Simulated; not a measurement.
**Sb: a listed cell, distorted in several ways**

Aim: see how energy, forces, stress and gap of Sb answer to moves of single atoms, further strains and shifts, swapped elements, distortions that keep the symmetry. Nothing is relaxed unless a step says so.

Program: an electronic-structure code. Level of theory: DFT PBE, scalar-relativistic, plane waves, PAW. These are calculated values, not measurements.

1 further run of the same task is left out (set aside as unsound or not needed).

### 1 Starting point

The structure is hexagonal, space group P6_3/mmc (No. 194). Conventional cell: a = 3.369 Å, b = 3.369 Å, c = 5.330 Å, α = 90.00°, β = 90.00°, γ = 120.00°. Sb (site symmetry -6m2) is surrounded by 12 Sb at 3.30 to 3.37 Å.

Structure file:

```
Sb
1.0
     3.36900    0.00000    0.00000
    -1.68450    2.91764    0.00000
     0.00000    0.00000    5.33000
Sb
2
Cartesian
  0.0000 1.9451 1.3325
  1.6845 0.9725 3.9975
```

The structure comes from the Crystallography Open Database.

### 2 A change within a subgroup

The change: strain xx, yy, zz, yz, xz, xy = +6.9, -1.4, +8.2, -4.4, +0.1, +1.5 %; atoms moved by 0.25 Å root mean square, at most 0.25 Å.

input.yaml reads:

```yaml
crystal:
  lattice:
    - [3.6026066519, 0.0492547826, 0.0030321002]
    - [-1.758647433, 2.8516110416, -0.1300089043]
    - [0.004797, -0.2347332, 5.7685524]
  atoms:
    - { symbol: Sb, position: [0.2823211169, 0.6927533252, 0.2311110817] }
    - { symbol: Sb, position: [0.7176788831, 0.3072466748, 0.7688889183] }
basis:
  ecutwfc: 420
kpoints:
  mp_grid: { grid: [12, 12, 6] }
hamiltonian:
  xc: pbe
scf:
  occupations: { method: gaussian, width: 0.1 }
output:
  forces: true
  stress: true
  eigenvalues: true
```

Output, cut to the lines that bear on the results:

```text
Warning: RAYON_NUM_THREADS=1 ignored (pool sized by the plan → 1); use --threads N
[...]
Pseudopotentials: kind: paw
Pseudopotential: Sb, paw, valence charge 15, recommended cutoff 420 eV (normal), Sb.paw
Functional definition: PBE
[...]
Crystal: 2 atoms, lattice volume = 59.653 Å³
Basis set: ecut = 420 eV, 1179 PW (Γ), exchange–correlation on 50×48×80 points (8 copies of the dense FFT grid, shifted against one another)
Bands: 19, of which v1, the nominal top of the filled ones, is band 15 counted from 1 (14 counted from 0)
Symmetry: 2 space group operations
Space group: P-1 (ITA 2), of the structure as read, at distance tolerance 3.9e-5 Å
k-points: 436 of 864
[...]
SCF iter   1: F=—  HF=-12968.396558 eV  |F-HF|=—  |Δ(HF+E_count)|=         —  Δρ=1.14e-3  dr2=6.14e-4  ethr=1.77e-3  ⟨swp⟩=5.6  Hψ=40354  notcnv=0
[...]
SCF iter   6: F=-12968.395080 eV  HF=-12968.395080 eV  |F-HF|=1.06e-8  |Δ(HF+E_count)|=   5.70e-8  Δρ=6.24e-6  dr2=1.60e-8  ethr=3.33e-10  ⟨swp⟩=6.6  Hψ=35691  notcnv=0
[...]
SCF converged after 6 iterations
Free energy (F): -12968.395080 eV
[...]
E sigma→0 (E₀):  -12968.392045 eV
Entropy (-TS):   -0.006070 eV (-3.035 meV/atom)
Fermi energy:    10.083296 eV
[...]
--- Forces (eV/Å), atoms counted from 1 ---
  atom   1  Sb    -0.03742558    -0.05103776     0.04593016
  atom   2  Sb     0.03742558     0.05103776    -0.04593016
[...]
--- Stress (GPa, compression-positive) ---
       -2.662785       0.546479       0.083913
        0.546479      -3.827765       0.347666
        0.083913       0.347666      -2.312428
  P = ⅓ Tr σ = -2.9343 GPa (-29.343 kbar)
--- Band table (eV; the first three rows and the last of 436) ---
  k-point 0: bands = ["-19.2006", "-19.1934", "-19.1827", "-19.1724", "-19.1629", "-19.1578", "-19.1491", "-19.1283", "-19.1252", "-19.1042", "-2.1963", "1.0400", "4.9036", "12.6129", "13.8980", "14.3254", "14.6430", "15.2820", "17.2870"]
[...]
```

Run time: 14 s. Hardware: 1 thread of an x86-64 CPU, shared host; peak memory 0.67 GiB.

### 3 A distortion of lower symmetry

The change: strain xx, yy, zz, yz, xz, xy = -1.3, +1.0, -0.9, +2.0, +0.0, +0.0 %; atoms moved by 0.10 Å root mean square, at most 0.10 Å.

input.yaml reads:

```yaml
crystal:
  lattice:
    - [3.3243272371, 0.0, 0.0]
    - [-1.6621636186, 2.9469328438, 0.0583527948]
    - [0.0, 0.1066, 5.2810706]
  atoms:
    - { symbol: Sb, position: [0.3425704092, 0.6851408184, 0.2658029997] }
    - { symbol: Sb, position: [0.6574295908, 0.3148591816, 0.7341970003] }
basis:
  ecutwfc: 420
kpoints:
  mp_grid: { grid: [12, 12, 8] }
hamiltonian:
  xc: pbe
scf:
  occupations: { method: gaussian, width: 0.1 }
output:
  forces: true
  stress: true
  eigenvalues: true
  populations: true
```

Output, cut to the lines that bear on the results:

```text
Warning: RAYON_NUM_THREADS=1 ignored (pool sized by the plan → 1); use --threads N
[...]
[... 3 set-up lines as earlier in the session ...]
[...]
Crystal: 2 atoms, lattice volume = 51.716 Å³
Basis set: ecut = 420 eV, 1019 PW (Γ), exchange–correlation on 48×48×72 points (8 copies of the dense FFT grid, shifted against one another)
Bands: 19, of which v1, the nominal top of the filled ones, is band 15 counted from 1 (14 counted from 0)
Symmetry: 4 space group operations
Space group: C2/m (ITA 12), of the structure as read, at distance tolerance 3.7e-5 Å
k-points: 320 of 1152
[...]
SCF iter   1: F=—  HF=-12968.355770 eV  |F-HF|=—  |Δ(HF+E_count)|=         —  Δρ=1.68e-3  dr2=1.03e-3  ethr=1.77e-3  ⟨swp⟩=5.5  Hψ=29432  notcnv=0
[...]
SCF iter   6: F=-12968.354951 eV  HF=-12968.354951 eV  |F-HF|=3.08e-8  |Δ(HF+E_count)|=   1.20e-8  Δρ=1.17e-5  dr2=3.90e-8  ethr=3.33e-10  ⟨swp⟩=6.7  Hψ=30612  notcnv=0
[...]
SCF converged after 6 iterations
Free energy (F): -12968.354951 eV
[...]
E sigma→0 (E₀):  -12968.351687 eV
Entropy (-TS):   -0.006528 eV (-3.264 meV/atom)
Fermi energy:    12.311077 eV
[...]
--- Forces (eV/Å), atoms counted from 1 ---
  atom   1  Sb    -0.00000000     0.04458599    -0.30339838
  atom   2  Sb     0.00000000    -0.04458599     0.30339838
[...]
--- Stress (GPa, compression-positive) ---
        3.939071      -0.000000       0.000000
       -0.000000       4.365233      -0.349334
        0.000000      -0.349333       5.784571
  P = ⅓ Tr σ = 4.6963 GPa (46.963 kbar)
--- Band table (eV; the first three rows and the last of 320) ---
  k-point 0: bands = ["-17.0053", "-16.9984", "-16.9983", "-16.9953", "-16.9937", "-16.9815", "-16.9700", "-16.9629", "-16.9145", "-16.9049", "-0.9903", "3.5210", "6.3913", "15.3114", "15.8746", "17.4775", "17.4980", "18.6888", "19.7962"]
[...]
--- Löwdin populations: 2 sites ---
  site symbol       q [e]
     0     Sb     14.9365
     1     Sb     14.9365
  spilling = 0.004234 (of n_electrons = 30.000000)
```

Run time: 11 s. Hardware: 1 thread of an x86-64 CPU, shared host; peak memory 0.56 GiB.

Site by site:

| atom | Löwdin electrons |
| --- | --- |
| Sb1 | 14.94 |
| Sb2 | 14.94 |

### 4 One element swapped, cell strained: Sb → P, first probe

The change: P takes all sites of Sb, and lengths are scaled by 0.862 as a first guess of the size; strain xx, yy, zz, yz, xz, xy = +0.8, +0.8, +0.8, +0.0, +0.0, +0.0 %.

input.yaml reads:

```yaml
crystal:
  lattice:
    - [2.9277130725, 0.0, 0.0]
    - [-1.4638565363, 2.5354738958, 0.0]
    - [0.0, 0.0, 4.6318521357]
  atoms:
    - { symbol: P, position: [0.3333333333, 0.6666666667, 0.25] }
    - { symbol: P, position: [0.6666666667, 0.3333333333, 0.75] }
basis:
  ecutwfc: 420
kpoints:
  mp_grid: { grid: [9, 9, 4] }
hamiltonian:
  xc: pbe
scf:
  occupations: { method: gaussian, width: 0.1 }
output:
  forces: true
  stress: true
  eigenvalues: true
```

Output, cut to the lines that bear on the results:

```text
[...]
SCF converged after 6 iterations
Free energy (F): -1509.521019 eV
[...]
E sigma→0 (E₀):  -1509.518076 eV
Entropy (-TS):   -0.005886 eV (-2.943 meV/atom)
Fermi energy:    8.665571 eV
[...]
--- Forces (eV/Å), atoms counted from 1 ---
  atom   1  P     -0.00000000     0.00000000    -0.00000000
  atom   2  P      0.00000000    -0.00000000     0.00000000
[...]
--- Stress (GPa, compression-positive) ---
      -10.699472      -0.000000      -0.000000
       -0.000000     -10.699472      -0.000000
       -0.000000      -0.000000     -10.089159
  P = ⅓ Tr σ = -10.4960 GPa (-104.960 kbar)
--- Band table (eV; the first three rows and the last of 36) ---
  k-point 0: bands = ["-6.0078", "-0.9089", "2.0453", "12.0743", "12.0743", "13.7206", "13.7206", "14.5355", "17.4644"]
[...]
```

Wall time 0.56 s (1 thread of an x86-64 CPU, shared host); peak memory 0.33 GiB.

### 5 One element swapped, cell strained: Sb → P

Edit input.yaml of step 4 so:

```diff
@@ -11,3 +11,3 @@
 kpoints:
-  mp_grid: { grid: [9, 9, 4] }
+  mp_grid: { grid: [18, 18, 10] }
 hamiltonian:
@@ -20 +20,2 @@
   eigenvalues: true
+  populations: true
```

Output, cut to the lines that bear on the results:

```text
Warning: RAYON_NUM_THREADS=1 ignored (pool sized by the plan → 1); use --threads N
[...]
[... 1 set-up line as earlier in the session ...]
Pseudopotential: P, paw, valence charge 5, recommended cutoff 420 eV (normal), P.paw
[... 1 set-up line as earlier in the session ...]
[...]
Crystal: 2 atoms, lattice volume = 34.383 Å³
Basis set: ecut = 420 eV, 687 PW (Γ), exchange–correlation on 40×40×64 points (8 copies of the dense FFT grid, shifted against one another)
Bands: 9, of which v1, the nominal top of the filled ones, is band 5 counted from 1 (4 counted from 0)
Symmetry: 24 space group operations
Space group: P63/mmc (ITA 194), of the structure as read, at distance tolerance 3.3e-5 Å
k-points: 222 of 3240
[...]
SCF iter   1: F=—  HF=-1509.523538 eV  |F-HF|=—  |Δ(HF+E_count)|=         —  Δρ=1.90e-3  dr2=4.52e-4  ethr=1.77e-3  ⟨swp⟩=6.5  Hψ=16401  notcnv=0
[...]
SCF iter   6: F=-1509.524165 eV  HF=-1509.524165 eV  |F-HF|=1.43e-9  |Δ(HF+E_count)|=   1.15e-8  Δρ=2.11e-6  dr2=1.81e-9  ethr=2.27e-10  ⟨swp⟩=4.3  Hψ=11062  notcnv=0
[...]
SCF converged after 6 iterations
Free energy (F): -1509.524165 eV
[...]
E sigma→0 (E₀):  -1509.520878 eV
Entropy (-TS):   -0.006573 eV (-3.287 meV/atom)
Fermi energy:    8.640008 eV
[...]
--- Forces (eV/Å), atoms counted from 1 ---
  atom   1  P     -0.00000000    -0.00000000     0.00000000
  atom   2  P      0.00000000     0.00000000     0.00000000
[...]
--- Stress (GPa, compression-positive) ---
      -11.787652      -0.000000      -0.000000
       -0.000000     -11.787652      -0.000000
       -0.000000      -0.000000      -9.659622
  P = ⅓ Tr σ = -11.0783 GPa (-110.783 kbar)
--- Band table (eV; the first three rows and the last of 222) ---
  k-point 0: bands = ["-6.0091", "-0.9111", "2.0444", "12.0724", "12.0724", "13.7176", "13.7176", "14.5320", "17.4635"]
[...]
--- Löwdin populations: 2 sites ---
  site symbol       q [e]
     0      P      4.9232
     1      P      4.9232
  spilling = 0.015364 (of n_electrons = 10.000000)
```

Run time: 3.4 s. Hardware: 1 thread of an x86-64 CPU, shared host; peak memory 0.38 GiB.

Per atom:

| atom | Löwdin electrons |
| --- | --- |
| P1 | 4.92 |
| P2 | 4.92 |

The Löwdin counts miss 0.15 of the 10 electrons, which the atomic orbitals do not span, so they are no charges.

### 6 A change within the space group

The change: strain xx, yy, zz, yz, xz, xy = -0.1, -0.1, -1.6, +0.0, +0.0, +0.0 %.

input.yaml reads:

```yaml
crystal:
  lattice:
    - [3.3641488192, 0.0, 0.0]
    - [-1.6820744097, 2.9134383396, 0.0]
    - [0.0, 0.0, 5.2423748]
  atoms:
    - { symbol: Sb, position: [0.3333333333, 0.6666666667, 0.25] }
    - { symbol: Sb, position: [0.6666666667, 0.3333333333, 0.75] }
basis:
  ecutwfc: 420
kpoints:
  mp_grid: { grid: [15, 15, 8] }
hamiltonian:
  xc: pbe
scf:
  occupations: { method: gaussian, width: 0.1 }
output:
  forces: true
  stress: true
  eigenvalues: true
```

Output, cut to the lines that bear on the results:

```text
Warning: RAYON_NUM_THREADS=1 ignored (pool sized by the plan → 1); use --threads N
[...]
[... 3 set-up lines as earlier in the session ...]
[...]
Crystal: 2 atoms, lattice volume = 51.382 Å³
Basis set: ecut = 420 eV, 977 PW (Γ), exchange–correlation on 48×48×72 points (8 copies of the dense FFT grid, shifted against one another)
Bands: 19, of which v1, the nominal top of the filled ones, is band 15 counted from 1 (14 counted from 0)
[... 1 set-up line as earlier in the session ...]
Space group: P63/mmc (ITA 194), of the structure as read, at distance tolerance 3.7e-5 Å
k-points: 135 of 1800
[...]
SCF iter   1: F=—  HF=-12968.357662 eV  |F-HF|=—  |Δ(HF+E_count)|=         —  Δρ=1.44e-3  dr2=5.84e-4  ethr=1.77e-3  ⟨swp⟩=5.6  Hψ=12410  notcnv=0
[...]
SCF iter   6: F=-12968.356953 eV  HF=-12968.356953 eV  |F-HF|=6.66e-9  |Δ(HF+E_count)|=   7.05e-8  Δρ=4.51e-6  dr2=1.01e-8  ethr=3.33e-10  ⟨swp⟩=6.1  Hψ=10923  notcnv=0
[...]
SCF converged after 6 iterations
Free energy (F): -12968.356953 eV
[...]
E sigma→0 (E₀):  -12968.352619 eV
Entropy (-TS):   -0.008669 eV (-4.334 meV/atom)
Fermi energy:    12.429116 eV
[...]
--- Forces (eV/Å), atoms counted from 1 ---
  atom   1  Sb    -0.00000000    -0.00000000     0.00000000
  atom   2  Sb     0.00000000     0.00000000     0.00000000
[...]
--- Stress (GPa, compression-positive) ---
        3.776084      -0.000000       0.000000
       -0.000000       3.776084       0.000000
        0.000000       0.000000       6.572393
  P = ⅓ Tr σ = 4.7082 GPa (47.082 kbar)
--- Band table (eV; the first three rows and the last of 135) ---
  k-point 0: bands = ["-16.8846", "-16.8835", "-16.8745", "-16.8745", "-16.8743", "-16.8743", "-16.8685", "-16.8685", "-16.8018", "-16.8018", "-0.8566", "3.6624", "6.4312", "15.7053", "15.7053", "17.6162", "17.6162", "18.9060", "19.8832"]
[...]
```

Wall time 3.7 s (1 thread of an x86-64 CPU, shared host); peak memory 0.44 GiB.

(Continued in part 2 of 2.)
